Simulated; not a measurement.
# Al2Cu: element swaps in one structure, part 2 of 2

The structure type of Al2Cu is kept and its elements are changed: Cu → Zn. Wanted are volume, gap and formation energy of each.

DFT PBE, scalar-relativistic, plane waves, PAW.

**5. Relaxing cell and atoms (Al2Zn)**

input.yaml

```yaml
crystal:
  lattice:
    - [-3.2015883194, 3.2015883194, 2.4350790687]
    - [3.2015883194, -3.2015883194, 2.4350790687]
    - [3.2015883194, 3.2015883194, -2.4350790687]
  atoms:
    - { symbol: Al, position: [0.8495908302, 0.6504091698, 0.5] }
    - { symbol: Al, position: [0.6504091698, 0.1504091698, 0.8008183395] }
    - { symbol: Al, position: [0.3495908302, 0.8495908302, 0.1991816605] }
    - { symbol: Al, position: [0.1504091698, 0.3495908302, 0.5] }
    - { symbol: Zn, position: [0.25, 0.25, 0.0] }
    - { symbol: Zn, position: [0.75, 0.75, 0.0] }
basis:
  ecutwfc: 420
kpoints:
  mp_grid: { grid: [10, 10, 10] }
hamiltonian:
  xc: pbe
scf:
  occupations: { method: gaussian, width: 0.1 }
output:
  forces: true
  stress: true
  eigenvalues: true
relax:
  adjacent_minimum: "off"
  f_tol: 0.01
  max_steps: 60
  cell: { stress_tol: 0.1 }
```

The run is started by

```bash
$ dft run input.yaml --threads 1 --pin off --max-ram 2560MiB --backend cpu --events-out ev --progress --plain --runs-dir out
```

Standard output:

```text
Warning: RAYON_NUM_THREADS=1 ignored (pool sized by the plan → 1); use --threads N
Engine: dft, aarch64-unknown-linux-gnu
Pseudopotentials: kind: paw
Pseudopotential: Al, paw, valence charge 3, recommended cutoff 420 eV (normal), Al.paw
Pseudopotential: Zn, paw, valence charge 12, recommended cutoff 420 eV (normal), Zn.paw
Functional definition: PBE
  parameter kappa = 0.804
  parameter beta = 0.06672455060314922
  exchange = pbe_x(kappa = kappa, mu = beta*pi^2/3)
  correlation = pbe_c(beta = beta)
Crystal: 6 atoms, lattice volume = 99.840 Å³
Basis set: ecut = 420 eV, 1977 PW (Γ), exchange–correlation on 72×72×72 points (8 copies of the dense FFT grid, shifted against one another)
Bands: 24, of which v1, the nominal top of the filled ones, is band 18 counted from 1 (17 counted from 0)
Symmetry: 16 space group operations
Space group: I4/mcm (ITA 140), of the structure as read, at distance tolerance 4.6e-5 Å
k-points: 102 of 1000
Non-local potential: Al, projectors of the file, l = 0: 2, l = 1: 2, l = 2: 1
Non-local potential: Zn, projectors of the file, l = 0: 2, l = 1: 2, l = 2: 3, l = 3: 1
PAW form: soft (Blöchl's): semilocal exchange-correlation on the pseudo side does not see the compensation charge
PAW one-centre angular grid: Al, 110 points (default); XC on 64 Gauss nodes
PAW one-centre angular grid: Zn, 590 points (default); XC on 64 Gauss nodes
Initial density: superposition of atomic densities (neutral atoms: chi_scale 0, normalization atom), corrected by the library's trained network
Initial wavefunctions: pseudopotential atomic-orbital guess
Functional: x = pbe(κ = 0.804, μ = 0.2195149727645171), c = pbe(β = 0.06672455060314922)
SCF iter   1: F=—  HF=-8787.620885 eV  |F-HF|=—  |Δ(HF+E_count)|=         —  Δρ=1.99e-3  dr2=4.64e-3  ethr=1.77e-3  ⟨swp⟩=7.8  Hψ=14207  notcnv=0  defer=3
preconditioner: auto → Kerker (q_TF=auto, 2.302 Å⁻¹)  [metal: Δε(μ)=0.035 eV  Ē_g=8.850 eV  σ=0.100 eV  W_gap=0.19  n_scr=16 (ndim 8)  ℏωp=22.3 eV  f_vac=0.000  D(μ)=1.55/eV (n_scr^D=12)]
SCF iter   2: F=—  HF=-8787.620585 eV  |F-HF|=—  |Δ(HF+E_count)|=   3.00e-4  Δρ=9.30e-4  dr2=1.30e-3  ethr=1.29e-5  ⟨swp⟩=2.0  Hψ=4495  notcnv=0  defer=4
SCF iter   3: F=—  HF=-8787.620369 eV  |F-HF|=—  |Δ(HF+E_count)|=   2.16e-4  Δρ=6.68e-4  dr2=7.21e-4  ethr=3.60e-6  ⟨swp⟩=2.0  Hψ=3405  notcnv=0  defer=5
SCF iter   4: F=—  HF=-8787.620225 eV  |F-HF|=—  |Δ(HF+E_count)|=   1.44e-4  Δρ=1.05e-4  dr2=9.43e-6  ethr=2.00e-6  ⟨swp⟩=2.5  Hψ=3809  notcnv=0  defer=4
SCF iter   5: F=—  HF=-8787.620186 eV  |F-HF|=—  |Δ(HF+E_count)|=   3.88e-5  Δρ=6.12e-5  dr2=3.16e-6  ethr=2.62e-8  ⟨swp⟩=2.7  Hψ=4205  notcnv=0  defer=4
SCF iter   6: F=-8787.620185 eV  HF=-8787.620185 eV  |F-HF|=2.55e-8  |Δ(HF+E_count)|=   9.84e-7  Δρ=7.76e-6  dr2=6.52e-8  ethr=2.78e-10  ⟨swp⟩=6.6  Hψ=12790  notcnv=0
the search or the solves at the SCF's close seem to have found levels that the self-consistency loop had missed (the run counts 1). By its estimate they hold under 1e-12 electrons; where the run keeps them, the occupations were computed again with them
SCF 1 converged in 6 iterations: F = -8787.620185 eV  dr2 = 6.52e-8
relax step   1: F+E_penalty+E_count = -8787.62018542 eV  Δ(F+E_penalty+E_count) = +0.000e0 eV  max|allowed force component| = 1.260e-2 eV/Å  Δτ_max = 0.0000 Å  P = +0.072 GPa  Ω = 99.840 Å³  (6 SCF iters, dr2 threshold 1.00e-7 eV, accepted)
Crystal: 6 atoms, lattice volume = 99.649 Å³
Basis set: ecut = 420 eV, 1985 PW (Γ), exchange–correlation on 72×72×72 points (8 copies of the dense FFT grid, shifted against one another)
Initial density: handed on by an earlier stage of this run
Initial wavefunctions: those handed on with the density
iter 1 solved again at ethr=1.03e-6 eV; its pass at ethr=3.10e-3 eV (dr2=3.71e-4 eV) is discarded
SCF iter   1: F=—  HF=-8787.631146 eV  |F-HF|=—  |Δ(HF+E_count)|=         —  Δρ=6.18e-4  dr2=3.89e-4  ethr=1.03e-6  ⟨swp⟩=2.1  Hψ=15347  notcnv=0
preconditioner: auto → Kerker (q_TF=auto, 2.302 Å⁻¹)  [metal: Δε(μ)=0.023 eV  Ē_g=8.824 eV  σ=0.100 eV  W_gap=0.13  n_scr=16 (ndim 8)  ℏωp=22.3 eV  f_vac=0.000  D(μ)=2.33/eV (n_scr^D=16)]
SCF iter   2: F=—  HF=-8787.631069 eV  |F-HF|=—  |Δ(HF+E_count)|=   7.69e-5  Δρ=3.33e-4  dr2=1.22e-4  ethr=1.03e-6  ⟨swp⟩=2.5  Hψ=3824  notcnv=0
SCF iter   3: F=—  HF=-8787.631059 eV  |F-HF|=—  |Δ(HF+E_count)|=   1.05e-5  Δρ=2.60e-4  dr2=5.41e-5  ethr=3.39e-7  ⟨swp⟩=2.0  Hψ=3579  notcnv=0
SCF iter   4: F=—  HF=-8787.631041 eV  |F-HF|=—  |Δ(HF+E_count)|=   1.81e-5  Δρ=3.51e-5  dr2=8.78e-7  ethr=1.50e-7  ⟨swp⟩=2.2  Hψ=4135  notcnv=0
SCF iter   5: F=-8787.631040 eV  HF=-8787.631040 eV  |F-HF|=4.37e-8  |Δ(HF+E_count)|=   8.66e-8  Δρ=6.39e-6  dr2=4.31e-8  ethr=1.67e-9  ⟨swp⟩=5.8  Hψ=11257  notcnv=0
SCF 2 converged in 5 iterations: F = -8787.631040 eV  dr2 = 4.31e-8
relax step   2: F+E_penalty+E_count = -8787.63104045 eV  Δ(F+E_penalty+E_count) = -1.086e-2 eV  max|allowed force component| = 3.883e-3 eV/Å  Δτ_max = 0.0043 Å  P = +0.115 GPa  Ω = 99.649 Å³  energy of the carried Pulay correction = +8.606e-5 eV  (5 SCF iters, dr2 threshold 6.00e-7 eV, accepted)
Crystal: 6 atoms, lattice volume = 99.770 Å³
iter 1 solved again at ethr=7.52e-6 eV; its pass at ethr=3.10e-3 eV (dr2=2.71e-3 eV) is discarded
SCF iter   1: F=—  HF=-8787.647891 eV  |F-HF|=—  |Δ(HF+E_count)|=         —  Δρ=1.31e-3  dr2=2.72e-3  ethr=7.52e-6  ⟨swp⟩=2.0  Hψ=15948  notcnv=0
preconditioner: auto → Kerker (q_TF=auto, 2.302 Å⁻¹)  [metal: Δε(μ)=0.004 eV  Ē_g=8.816 eV  σ=0.100 eV  W_gap=0.03  n_scr=16 (ndim 8)  ℏωp=22.3 eV  f_vac=0.000  D(μ)=2.53/eV (n_scr^D=16)]
SCF iter   2: F=—  HF=-8787.647412 eV  |F-HF|=—  |Δ(HF+E_count)|=   4.78e-4  Δρ=8.12e-4  dr2=1.05e-3  ethr=7.52e-6  ⟨swp⟩=1.0  Hψ=2450  notcnv=0
SCF iter   3: F=—  HF=-8787.647165 eV  |F-HF|=—  |Δ(HF+E_count)|=   2.48e-4  Δρ=3.62e-4  dr2=7.15e-5  ethr=2.93e-6  ⟨swp⟩=2.6  Hψ=4278  notcnv=0
SCF iter   4: F=—  HF=-8787.647126 eV  |F-HF|=—  |Δ(HF+E_count)|=   3.87e-5  Δρ=4.70e-5  dr2=1.55e-6  ethr=1.99e-7  ⟨swp⟩=2.2  Hψ=4067  notcnv=0
SCF iter   5: F=-8787.647125 eV  HF=-8787.647125 eV  |F-HF|=1.87e-7  |Δ(HF+E_count)|=   5.05e-7  Δρ=1.61e-5  dr2=2.65e-7  ethr=1.67e-9  ⟨swp⟩=6.6  Hψ=12218  notcnv=0
SCF 3 converged in 5 iterations: F = -8787.647125 eV  dr2 = 2.65e-7
relax step   3: F+E_penalty+E_count = -8787.64712530 eV  Δ(F+E_penalty+E_count) = -1.608e-2 eV  max|allowed force component| = 1.321e-2 eV/Å  Δτ_max = 0.0027 Å  P = -0.093 GPa  Ω = 99.770 Å³  energy of the carried Pulay correction = +3.155e-5 eV  (5 SCF iters, dr2 threshold 6.00e-7 eV, accepted)
[... 11 lines left out ...]
relax step   4: F+E_penalty+E_count = -8787.64098221 eV  Δ(F+E_penalty+E_count) = +6.143e-3 eV  max|allowed force component| = 1.128e-1 eV/Å  Δτ_max = 0.0029 Å  P = +0.257 GPa  Ω = 99.506 Å³  energy of the carried Pulay correction = +1.506e-4 eV  (6 SCF iters, dr2 threshold 6.00e-7 eV, rejected (line search))
[... 14 lines left out ...]
relax step   5: F+E_penalty+E_count = -8787.66620802 eV  Δ(F+E_penalty+E_count) = -1.908e-2 eV  max|allowed force component| = 1.558e-2 eV/Å  Δτ_max = 0.0122 Å  P = -0.158 GPa  Ω = 99.764 Å³  energy of the carried Pulay correction = +3.412e-5 eV  (8 SCF iters, accepted)
[... 9 lines left out ...]
relax step   6: F+E_penalty+E_count = -8787.66659327 eV  Δ(F+E_penalty+E_count) = -3.852e-4 eV  max|allowed force component| = 9.545e-5 eV/Å  Δτ_max = 0.0016 Å  P = +0.173 GPa  Ω = 99.339 Å³  energy of the carried Pulay correction = +2.262e-4 eV  (5 SCF iters, dr2 threshold 2.41e-7 eV, accepted)
[... 9 lines left out ...]
relax step   7: F+E_penalty+E_count = -8787.66681832 eV  Δ(F+E_penalty+E_count) = -2.251e-4 eV  max|allowed force component| = 4.756e-3 eV/Å  Δτ_max = 0.0018 Å  P = -0.018 GPa  Ω = 99.585 Å³  energy of the carried Pulay correction = +1.149e-4 eV  (5 SCF iters, dr2 threshold 2.35e-7 eV, accepted)
[... 8 lines left out ...]
relax step   8: F+E_penalty+E_count = -8787.66690985 eV  Δ(F+E_penalty+E_count) = -9.153e-5 eV  max|allowed force component| = 3.756e-4 eV/Å  Δτ_max = 0.0013 Å  P = -0.019 GPa  Ω = 99.589 Å³  energy of the carried Pulay correction = +1.132e-4 eV  (4 SCF iters, dr2 threshold 2.83e-8 eV, accepted)
Initial wavefunctions: pseudopotential atomic-orbital guess (no wavefunctions were taken with the density)
iter 1 solved again at ethr=1.65e-7 eV; its pass at ethr=3.10e-3 eV (dr2=5.93e-5 eV) is discarded
SCF iter   1: F=—  HF=-8787.666840 eV  |F-HF|=—  |Δ(HF+E_count)|=         —  Δρ=4.03e-4  dr2=3.87e-6  ethr=1.65e-7  ⟨swp⟩=2.9  Hψ=19895  notcnv=0
SCF iter   2: F=—  HF=-8787.667151 eV  |F-HF|=—  |Δ(HF+E_count)|=   3.11e-4  Δρ=2.05e-4  dr2=1.11e-6  ethr=1.07e-8  ⟨swp⟩=1.0  Hψ=2472  notcnv=0
SCF iter   3: F=—  HF=-8787.667249 eV  |F-HF|=—  |Δ(HF+E_count)|=   9.74e-5  Δρ=2.58e-5  dr2=3.00e-7  ethr=3.07e-9  ⟨swp⟩=2.1  Hψ=3869  notcnv=0
SCF iter   4: F=—  HF=-8787.667249 eV  |F-HF|=—  |Δ(HF+E_count)|=   4.31e-8  Δρ=1.35e-6  dr2=3.77e-10  ethr=8.33e-10  ⟨swp⟩=2.0  Hψ=3743  notcnv=0
SCF iter   5: F=-8787.667249 eV  HF=-8787.667249 eV  |F-HF|=7.64e-11  |Δ(HF+E_count)|=   2.00e-9  Δρ=3.68e-7  dr2=7.24e-11  ethr=1.00e-12  ⟨swp⟩=4.8  Hψ=9308  notcnv=0
SCF 9 converged in 5 iterations: F = -8787.667249 eV  dr2 = 7.24e-11
relax step   9: F+E_penalty+E_count = -8787.66724872 eV  Δ(F+E_penalty+E_count) = -3.389e-4 eV  max|allowed force component| = 1.462e-4 eV/Å  Δτ_max = 0.0000 Å  P = -0.022 GPa  Ω = 99.589 Å³  stress off target by 3.28e-2 GPa  SCF on the basis re-selected at this cell (its energy is not comparable with the rows above)  (5 SCF iters)
basis re-selected at this cell: Δ(F+E_penalty+E_count) = -3.389e-4 eV, ΔP = -0.003 GPa vs the last step (what re-selecting the basis moved, of the pressure what is left beyond the Pulay correction that the steps carried, after the strain that the cell walked since its last selection, with what the two solves' SCF thresholds leave and, on support functions, any second-order correction that the steps lacked; it is no measure of the basis error at this ecutwfc). This SCF's stress stands 3.28e-2 GPa from its target on what of the cell is left free (relax.cell.stress_tol is 1.00e-1 GPa) and its largest allowed force component is 1.46e-4 eV/Å (relax.f_tol is 1.00e-2 eV/Å): within both
SCF converged after 5 iterations
Free energy (F): -8787.667249 eV
Harris-Foulkes:  -8787.667249 eV  (|F-HF|=7.64e-11)
Internal energy: -8787.658906 eV  (E = F + TS)
E sigma→0 (E₀):  -8787.663077 eV
Entropy (-TS):   -0.008343 eV (-1.390 meV/atom)
Fermi energy:    8.650145 eV
--- Per-component energies (eV) ---
  E_band       = 82.960247
  E_kinetic    = 350.766277
  E_local      = -4244.475114  (includes V_loc(G=0)·N_el)
  E_nonlocal   = 1255.959096
  E_hartree    = 1864.593479
  E_xc         = -435.042582
  E_vxc        = -222.006863  (∫ρ·V_xc dr)
  E_paw        = -5511.980590  (= ΣΔE_a)
  E_vpaw       = -786.469761  (= ΣTr[D̂ρ^β])
  E_aug_tail   = -0.000724  (compensation charges beyond the density's cutoff)
  E_ewald      = -2067.478747
  E_smearing   = -0.008343  (= −TS)
  E_closure    = -0.000000  (closes the sum)
  Σ components = -8787.667249   (vs F -8787.667249, Δ=0.00e0)
--- Forces (eV/Å), atoms counted from 1 ---
  atom   1  Al    -0.00014617     0.00014617     0.00000000
  atom   2  Al    -0.00014617    -0.00014617     0.00000000
  atom   3  Al     0.00014617     0.00014617     0.00000000
  atom   4  Al     0.00014617    -0.00014617    -0.00000000
  atom   5  Zn    -0.00000000    -0.00000000    -0.00000000
  atom   6  Zn     0.00000000    -0.00000000     0.00000000
  max |Σ_I F_I| component: 5.20e-18 eV/Å
--- Stress (GPa, compression-positive) ---
       -0.032774       0.000000       0.000000
        0.000000      -0.032774      -0.000000
        0.000000      -0.000000      -0.000647
  P = ⅓ Tr σ = -0.0221 GPa (-0.221 kbar)
--- Band table (eV; the first three rows and the last of 102) ---
  k-point 0: bands = ["-2.1801", "0.1185", "0.2543", "0.2543", "0.4516", "0.6768", "0.7783", "0.8502", "1.0816", "1.0816", "1.1616", "5.2934", "5.2934", "5.4833", "6.1097", "6.5121", "7.0681", "7.0681", "7.3543", "7.8263", "7.8926", "8.4541", "8.4541", "13.0755"]
  k-point 1: bands = ["-2.1051", "0.1188", "0.2511", "0.2626", "0.4564", "0.6703", "0.7816", "0.8450", "1.0813", "1.0816", "1.1535", "4.1551", "5.3702", "5.9213", "5.9635", "6.6970", "6.7547", "7.0931", "7.3550", "8.3022", "8.4028", "8.7755", "8.8374", "11.7909"]
  k-point 2: bands = ["-1.8824", "0.1191", "0.2429", "0.2850", "0.4669", "0.6538", "0.7904", "0.8302", "1.0804", "1.0817", "1.1335", "2.9370", "5.5300", "5.6134", "6.1823", "6.2129", "6.3627", "6.7253", "8.7808", "9.1736", "9.3048", "9.5478", "9.6160", "10.6029"]
  k-point 101: bands = ["-0.1225", "0.2941", "0.3366", "0.3366", "0.7108", "0.7555", "0.8325", "0.9229", "1.0783", "1.0783", "1.4226", "1.8196", "1.8196", "2.6464", "3.3828", "4.1768", "9.8827", "10.6650", "10.6650", "11.2253", "11.5604", "11.7389", "11.7389", "11.9648"]
--- Relaxed structure (8 steps of the walk, 7 accepted, 1 SCFs on fresh bases) ---
  F+E_penalty+E_count = -8787.66724872 eV   max|allowed force component| = 1.462e-4 eV/Å   (the final SCF, on the basis selected at the relaxed cell)
  cell:  # Å, volume = 99.5890 Å³
    - [-3.1200983683225774, 3.1200983683225774, 2.557495413542497]
    - [3.1200983683225774, -3.1200983683225774, 2.557495413542497]
    - [3.1200983683225774, 3.1200983683225774, -2.557495413542497]
  atoms:
    - { symbol: Al, position: [0.8483077175167957, 0.6516922824832041, 0.49999999999999994] }
    - { symbol: Al, position: [0.6516922824832042, 0.15169228248320415, 0.8033845649664084] }
    - { symbol: Al, position: [0.3483077175167958, 0.8483077175167957, 0.19661543503359155] }
    - { symbol: Al, position: [0.1516922824832042, 0.34830771751679573, 0.49999999999999994] }
    - { symbol: Zn, position: [0.25000000000000006, 0.25000000000000006, 1.1288169749118828e-20] }
    - { symbol: Zn, position: [0.75, 0.75, 1.1288169749118647e-20] }
```

Wall time 4.6 min (1 thread of Arm Neoverse N1, shared host); peak memory 0.5 GiB.

The steps of the relaxation:

| step | energy from step 1 (eV/cell) | largest force component (eV/Å) | pressure (GPa) | volume (Å³) |
| --- | --- | --- | --- | --- |
| 1 | 0.0000 | 0.0126 | 0.07 | 99.84 |
| 2 | -0.0109 | 0.0039 | 0.11 | 99.65 |
| 3 | -0.0269 | 0.0132 | -0.09 | 99.77 |
| 4 | -0.0208 | 0.1128 | 0.26 | 99.51 |
| 5 | -0.0460 | 0.0156 | -0.16 | 99.76 |
| 6 | -0.0464 | 0.0001 | 0.17 | 99.34 |
| 7 | -0.0466 | 0.0048 | -0.02 | 99.59 |
| 8 | -0.0467 | 0.0004 | -0.02 | 99.59 |
| 9 | -0.0471 | 0.0001 | -0.02 | 99.59 |

Step 1 is the start. Step 9 repeats the geometry before it on a plane-wave basis chosen anew for that cell, so its energy need not be comparable with the rows above. Step 4 was tried and not accepted.

Lengths and angles in the start's conventional setting:

|  | before | after | change |
| --- | --- | --- | --- |
| a (Å) | 6.403 | 6.240 | -2.5 % |
| b (Å) | 6.403 | 6.240 | -2.5 % |
| c (Å) | 4.870 | 5.115 | +5.0 % |
| volume (Å³/atom) | 16.64 | 16.60 | -0.3 % |
| shortest distance (Å) | 2.435 | 2.557 | +5.0 % |
| space group (0.01 Å) | I4/mcm | I4/mcm | same |

Forces and stress were held to the start's 16 operations: a distortion of lower symmetry was not tested.

**6. Changing settings: accuracy high, ecutwfc left out**

input.yaml

```yaml
crystal:
  lattice:
    - [-3.1200983683, 3.1200983683, 2.5574954135]
    - [3.1200983683, -3.1200983683, 2.5574954135]
    - [3.1200983683, 3.1200983683, -2.5574954135]
  atoms:
    - { symbol: Al, position: [0.8483077175, 0.6516922825, 0.5] }
    - { symbol: Al, position: [0.6516922825, 0.1516922825, 0.803384565] }
    - { symbol: Al, position: [0.3483077175, 0.8483077175, 0.196615435] }
    - { symbol: Al, position: [0.1516922825, 0.3483077175, 0.5] }
    - { symbol: Zn, position: [0.25, 0.25, 0.0] }
    - { symbol: Zn, position: [0.75, 0.75, 0.0] }
kpoints:
  mp_grid: { grid: [10, 10, 10] }
hamiltonian:
  xc: pbe
scf:
  occupations: { method: gaussian, width: 0.1 }
output:
  forces: true
  eigenvalues: true
  stress: true
accuracy: high
```

The run is started by

```bash
$ dft run input.yaml --threads 1 --pin off --max-ram 2560MiB --backend cpu --events-out ev --progress --plain --runs-dir out
```

Standard output (excerpt; [...] marks lines left out):

```text
Warning: RAYON_NUM_THREADS=1 ignored (pool sized by the plan → 1); use --threads N
[...]
Pseudopotentials: kind: paw
Pseudopotential: Al, paw, valence charge 3, recommended cutoff 420 eV (normal), Al.paw
Pseudopotential: Zn, paw, valence charge 12, recommended cutoff 420 eV (normal), Zn.paw
Functional definition: PBE
[...]
Crystal: 6 atoms, lattice volume = 99.589 Å³
Basis set: ecut = 420 eV, 1945 PW (Γ), exchange–correlation on 90×90×90 points (8 copies of the dense FFT grid, shifted against one another)
Bands: 24, of which v1, the nominal top of the filled ones, is band 18 counted from 1 (17 counted from 0)
Symmetry: 16 space group operations
Space group: I4/mcm (ITA 140), of the structure as read, at distance tolerance 4.6e-5 Å
k-points: 102 of 1000
[...]
SCF iter   1: F=—  HF=-8787.667176 eV  |F-HF|=—  |Δ(HF+E_count)|=         —  Δρ=1.55e-3  dr2=1.77e-3  ethr=1.77e-3  ⟨swp⟩=7.5  Hψ=13925  notcnv=0  defer=3
[...]
SCF iter   9: F=-8787.667249 eV  HF=-8787.667249 eV  |F-HF|=2.36e-11  |Δ(HF+E_count)|=  9.28e-11  Δρ=1.76e-7  dr2=2.65e-11  ethr=1.00e-12  ⟨swp⟩=4.0  Hψ=8359  notcnv=0
[...]
SCF converged after 9 iterations
Free energy (F): -8787.667249 eV
[...]
E sigma→0 (E₀):  -8787.663077 eV
Entropy (-TS):   -0.008343 eV (-1.390 meV/atom)
Fermi energy:    8.650144 eV
[...]
--- Forces (eV/Å), atoms counted from 1 ---
  atom   1  Al    -0.00014675     0.00014675     0.00000000
  atom   2  Al    -0.00014675    -0.00014675    -0.00000000
  atom   3  Al     0.00014675     0.00014675     0.00000000
  atom   4  Al     0.00014675    -0.00014675     0.00000000
  atom   5  Zn    -0.00000000     0.00000000     0.00000000
  atom   6  Zn    -0.00000000     0.00000000     0.00000000
[...]
--- Stress (GPa, compression-positive) ---
       -0.032754       0.000000       0.000000
        0.000000      -0.032754       0.000000
        0.000000       0.000000      -0.000633
  P = ⅓ Tr σ = -0.0220 GPa (-0.220 kbar)
--- Band table (eV; the first three rows and the last of 102) ---
[... band rows left out ...]
[...]
```

It took 34 s on 1 thread of Arm Neoverse N1, shared host; peak memory 0.5 GiB.

| run | ending | energy change | pressure (GPa) | gap (eV) | force (eV/Å) | cycles | time |
| --- | --- | --- | --- | --- | --- | --- | --- |
| step 5 | converged | 0 | 0.0 | 0.00 | 0.00 | - | 4.6 min |
| variant | converged | 0.0 meV/atom | 0.0 | 0.00 | 0.00 | 9 | 34 s |

The changed input (accuracy level) leaves the energy the same to the digits printed.

**7. Side by side**

Lengths are those of the vectors of the cell that was run:

| swap | formula | volume (Å³/atom) | a (Å) | b (Å) | c (Å) | gap (eV) | space group | ΔH_f (eV/atom) |
| --- | --- | --- | --- | --- | --- | --- | --- | --- |
| none | Al2Cu | 14.91 | 4.927 | 4.927 | 4.927 | metal | I4/mcm (140) | -0.162 |
| Cu → Zn | Al2Zn | 16.60 | 5.100 | 5.100 | 5.100 | metal | I4/mcm (140) | 0.069 |

Lengths are those of the computed cell. ΔH_f is taken against the elements in their standard states, computed with the same functional; temperature and zero-point motion are left out.

**8. Summary of results**

The summary covers parts 1 to 2.

| quantity | value |
| --- | --- |
| Cu → Zn (Al2Zn) | 16.60 Å³/atom, gap none (metal), ΔH_f +0.07 eV/atom |
| step 6, run with accuracy high, ecutwfc left out (against step 5) | 0.0 meV/atom |

The volume per atom moves by +11.4 % with Cu → Zn. Both are metals at this level. Al2Cu has the lowest formation energy in this structure (-0.16 eV/atom). Al2Zn lies above the elements, so it would not form from them in this structure. A negative value alone does not show stability: other structures and competing compounds were not computed.
